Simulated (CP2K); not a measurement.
Runs of CP2K 2026.2 on CdPd. Symmetry: P4/mmm, No. 123, tetragonal system. Conventional cell: a = 3.028 Å, b = 3.028 Å, c = 3.631 Å, α = 90.00°, β = 90.00°, γ = 90.00°. Around Cd (site symmetry 4/mmm) lie 8 Pd at 2.81 Å and 4 Cd at 3.03 Å. Pd (site symmetry 4/mmm) has 8 Cd at 2.81 Å and 4 Pd at 3.03 Å as nearest neighbours. 

```tsv
level	cutoff of the non-local correlation (Ry)	gap on the mesh (eV)	pressure (GPa)
AM05	-	none	0.2
PBEsol	-	none	0.6
TASK	-	none	0.2
optB88-vdW	300	none	8.0
PBE	-	none	(a)
```

Alike in all rows: task atomic charges; potentials or basis POTENTIAL_UZH Cd GTH-PBE-q12, Pd GTH-PBE-q18; TZVP-MOLOPT-PBE-GTH basis; no spin polarisation; cell as given; k mesh 9 × 9 × 7; smearing fermi-dirac 0.05 eV.

**Question.** Fill in the values left out.

**Answer.** (a) 7.8.

Caveats: the basis of atomic orbitals isn't converged, which shifts pressures, moduli and gaps; the potentials were made for another functional, which shifts forces and pressure (some runs).

A k mesh can miss the band edges, and the runs leave out spin-orbit coupling on Cd, Pd.

A gap of «none» marks a metal or a gap under the smearing width.

Cost: 5 timed runs behind this (inputs of 2 atoms) took 65 s to 2.7 min of wall time each (median 65 s), on one thread of Arm Neoverse V2. Launch command: `OMP_NUM_THREADS=1 cp2k.psmp -i cdpd_charges.inp -o cdpd_charges.out`. The hosts were shared with other jobs.
